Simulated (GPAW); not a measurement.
The system is GaGe3.

```
CELL_PARAMETERS angstrom
0.00000 3.38717 3.38717
3.38717 0.00000 3.38717
3.38717 3.38717 0.00000
ATOMIC_POSITIONS crystal
Ge 0.50000 0.50000 0.50000
Ge 0.75000 0.75000 0.75000
Ge 0.25000 0.25000 0.25000
Ga 0.00000 0.00000 0.00000
```

The cell comes from a database or a generator and needn't be the stable form of this composition.

| Quantity | Value |
| --- | --- |
| Program | GPAW 26.7.0 |
| Task | relaxation of cell and atoms |
| Functional | PBEsol |
| Dispersion | D3(BJ)+ATM |
| Potentials or basis | PAW data sets generated in the run's folder for this functional |
| Cutoff | 600 eV |
| Basis | pw |
| k mesh | 7 × 7 × 7 |
| Occupations | fermi-dirac, width 0.05 eV |
| Spin | no spin polarisation |

At the start: pressure -6.5 GPa; volume 19.43 Å³/atom.

Task: How do energy, volume and symmetry change on relaxing?

Result: Over 4 steps the energy falls by 39.7 meV/atom and the volume is 17.67 Å³/atom (-9.0 %); space group Fm-3m (No. 225, to 0.05 Å).

The path:
```
step  energy change (eV)  largest force (eV/Å)  pressure (GPa)  volume (Å³)
   1              0.0000                0.0000           -6.51        77.72
   2             -0.0257                0.0000           -6.07        77.07
   3             -0.1538                0.0000            1.37        69.47
   4             -0.1589                0.0000           -0.17        70.70
```

Final structure:
```cif
data_structure
_symmetry_space_group_name_H-M 'P 1'
_symmetry_Int_Tables_number 1
_cell_length_a 4.6413
_cell_length_b 4.6413
_cell_length_c 4.6413
_cell_angle_alpha 60.000
_cell_angle_beta 60.000
_cell_angle_gamma 60.000
_cell_volume 70.70
loop_
_atom_site_label
_atom_site_type_symbol
_atom_site_fract_x
_atom_site_fract_y
_atom_site_fract_z
_atom_site_occupancy
Ge1 Ge 0.50000 0.50000 0.50000 1
Ge2 Ge 0.75000 0.75000 0.75000 1
Ge3 Ge 0.25000 0.25000 0.25000 1
Ga1 Ga 0.00000 0.00000 0.00000 1
```

Caveat: the real-space grid changes only in steps as the cell moves; pairwise dispersion overbinds metals, which lowers pressure and volume.

Timing: the GPAW run behind this (4 atoms in its input) needed 2 min of wall time on one thread of Arm Neoverse N1. The host was shared with other jobs, which can slow a run.
